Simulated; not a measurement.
# Molecular dynamics of K₃NbHOF₇

Input:

```yaml
crystal:
  lattice:
    - [4.530453, -7.326966, 0.0]
    - [4.530453, 7.326966, 0.0]
    - [-0.454279, 0.0, 7.129123]
  atoms:
    - { symbol: K, position: [0.67417154, 0.41051923, 0.73168861] }
    - { symbol: K, position: [0.37892983, 0.63938643, 0.20985778] }
    - { symbol: K, position: [0.90461114, 0.66418352, 0.26954626] }
    - { symbol: K, position: [0.32649197, 0.13534417, 0.22737364] }
    - { symbol: K, position: [0.14099842, 0.31980624, 0.66340305] }
    - { symbol: K, position: [0.58195716, 0.86175023, 0.77747239] }
    - { symbol: Nb, position: [0.15964815, 0.83749522, 0.78448995] }
    - { symbol: Nb, position: [0.83368402, 0.16906821, 0.23094229] }
    - { symbol: H, position: [0.42091256, 0.40153787, 0.46908864] }
    - { symbol: H, position: [0.56697007, 0.52071131, -0.01043544] }
    - { symbol: O, position: [0.01652727, 0.93168565, 0.7094697] }
    - { symbol: O, position: [0.97803334, 0.08052349, 0.27949244] }
    - { symbol: F, position: [0.2852923, 0.66253833, 0.84674566] }
    - { symbol: F, position: [0.65275774, 0.25116626, 0.22288808] }
    - { symbol: F, position: [0.99582065, 0.60673403, 0.8238058] }
    - { symbol: F, position: [0.39381232, 0.02633139, 0.77237123] }
    - { symbol: F, position: [0.02101576, 0.4063054, 0.33302695] }
    - { symbol: F, position: [0.64700146, 0.96596308, 0.10594926] }
    - { symbol: F, position: [0.1862965, 0.86895156, 0.05665977] }
    - { symbol: F, position: [0.16971284, 0.76634827, 0.51147447] }
    - { symbol: F, position: [0.92358206, 0.26176103, 0.99527189] }
    - { symbol: F, position: [0.7289208, 0.15393766, 0.52181946] }
    - { symbol: F, position: [0.67080641, 0.64145502, 0.98785446] }
    - { symbol: F, position: [0.39452823, 0.28971632, 0.5370387] }
    - { symbol: F, position: [0.40580789, 0.40428441, -0.02437616] }
    - { symbol: F, position: [0.54774051, 0.59247786, 0.49380445] }
basis:
  ecutwfc: 420.0
kpoints:
  mp_grid: { grid: [1, 1, 1] }
hamiltonian:
  xc: pbe
scf:
  occupations: { method: fermi_dirac, width: 0.05 }
  lower_state_search: "off"
md:
  timestep: 0.5
  n_steps: 250
  ensemble: nve
  temperature: 1170.0
  initial_velocities: maxwell_boltzmann
  seed: 483601
```

Command:

```bash
$ dft run input.yaml --threads 1 --pin off --max-ram 3072MiB --backend cpu --events-out ev --progress --plain --runs-dir out
```

It goes on from the last frame of an earlier run, with new velocities.

Output, in part (step lines):

```
md step     0: t =     0.00 fs  T =  1170.0 K  F+E_penalty+E_count = -30840.36708622 eV  E_kin = 3.780855 eV  conserved = -30836.58623125 eV  (10 SCF iters)
md step     1: t =     0.50 fs  T =  1141.9 K  F+E_penalty+E_count = -30840.27588311 eV  E_kin = 3.690102 eV  conserved = -30836.58578119 eV  (9 SCF iters)
md step     2: t =     1.00 fs  T =  1116.7 K  F+E_penalty+E_count = -30840.19409108 eV  E_kin = 3.608744 eV  conserved = -30836.58534674 eV  (9 SCF iters)
md step     3: t =     1.50 fs  T =  1096.5 K  F+E_penalty+E_count = -30840.12837530 eV  E_kin = 3.543344 eV  conserved = -30836.58503133 eV  (9 SCF iters)
md step     4: t =     2.00 fs  T =  1082.7 K  F+E_penalty+E_count = -30840.08356903 eV  E_kin = 3.498661 eV  conserved = -30836.58490827 eV  (9 SCF iters)
md step     5: t =     2.50 fs  T =  1075.8 K  F+E_penalty+E_count = -30840.06159201 eV  E_kin = 3.476607 eV  conserved = -30836.58498498 eV  (4 SCF iters)
md step     6: t =     3.00 fs  T =  1075.7 K  F+E_penalty+E_count = -30840.06133232 eV  E_kin = 3.476132 eV  conserved = -30836.58520080 eV  (4 SCF iters)
md step     7: t =     3.50 fs  T =  1081.2 K  F+E_penalty+E_count = -30840.07951027 eV  E_kin = 3.494044 eV  conserved = -30836.58546615 eV  (5 SCF iters)
[... lines left out ...]
md step   250: t =   125.00 fs  T =  1154.3 K  F+E_penalty+E_count = -30840.31669134 eV  E_kin = 3.730229 eV  conserved = -30836.58646255 eV  (9 SCF iters)
```

The steps, from the saved trajectory:

| time (fs) | T (K) | potential energy less start (eV) | conserved less start (meV/atom) |
| --- | --- | --- | --- |
| 0.0 | 1170 | 0.000 | 0.00 |
| 4.0 | 1091 | 0.255 | 0.02 |
| 8.0 | 1190 | -0.067 | -0.08 |
| 12.0 | 1063 | 0.345 | 0.02 |
| 16.0 | 1120 | 0.160 | -0.01 |
| 20.0 | 1107 | 0.204 | 0.00 |
| 24.0 | 1117 | 0.171 | -0.01 |
| 28.0 | 1082 | 0.286 | 0.01 |
| 32.0 | 1074 | 0.309 | -0.07 |
| 36.0 | 871 | 0.966 | 0.05 |
| 40.0 | 869 | 0.972 | -0.05 |
| 44.0 | 766 | 1.306 | -0.01 |
| 48.0 | 818 | 1.138 | 0.00 |
| 52.0 | 833 | 1.091 | 0.01 |
| 56.0 | 942 | 0.738 | -0.01 |
| 60.0 | 986 | 0.593 | 0.00 |
| 64.0 | 975 | 0.631 | -0.04 |
| 68.0 | 1001 | 0.546 | -0.03 |
| 72.0 | 1089 | 0.263 | 0.01 |
| 76.0 | 1153 | 0.055 | -0.03 |
| 80.0 | 1128 | 0.135 | 0.00 |
| 84.0 | 1217 | -0.150 | 0.00 |
| 88.0 | 1336 | -0.537 | -0.01 |
| 92.0 | 1352 | -0.590 | -0.01 |
| 96.0 | 1282 | -0.360 | 0.03 |
| 100.0 | 1397 | -0.733 | -0.02 |
| 104.0 | 1471 | -0.974 | 0.00 |
| 108.0 | 1441 | -0.875 | 0.00 |
| 112.0 | 1369 | -0.642 | 0.01 |
| 116.0 | 1330 | -0.516 | -0.01 |
| 120.0 | 1222 | -0.169 | 0.02 |
| 124.0 | 1173 | -0.010 | -0.01 |

All steps were run. The conserved energy stayed within 0.12 meV per atom of its start (net change -0.0089 meV per atom), so the integration is sound. A run of 0.12 ps of so small a system gives no equilibrium averages. Limits of this set-up: coarse k mesh.

Mean squared displacements from the first frame to the last, about the centre of mass: K 0.50 Å², Nb 0.11 Å², H 0.44 Å², O 0.29 Å², F 0.48 Å².

Last frame:

```xyz
26
Lattice="4.5305 -7.3270 0.0000 4.5305 7.3270 0.0000 -0.4543 0.0000 7.1291" Properties=species:S:1:pos:R:3
K 3.579 -2.369 5.334
K 4.643 1.885 1.674
K 7.450 -1.202 2.159
K 1.909 -1.370 1.293
K 1.463 1.785 4.887
K 6.748 1.435 5.492
Nb 4.064 4.633 5.433
Nb 4.598 -4.693 1.788
H 4.265 -0.370 3.242
H 4.768 -0.118 0.347
O 3.560 6.410 5.357
O 4.856 -6.363 2.373
F 4.239 2.651 5.134
F 4.122 -2.546 1.788
F 6.787 -3.146 5.125
F 1.479 -2.780 5.859
F 1.952 3.260 2.374
F 7.158 2.720 1.306
F 4.345 4.460 0.262
F 4.796 5.119 3.649
F 4.445 -5.175 7.034
F 3.790 -4.356 3.491
F 5.298 -0.164 7.057
F 2.859 0.140 3.469
F 3.648 0.264 0.212
F 5.265 -0.503 3.315
```

Time of the run: 14 min on 1 thread of Arm Neoverse V1 (shared host), peak memory 0.56 GiB.
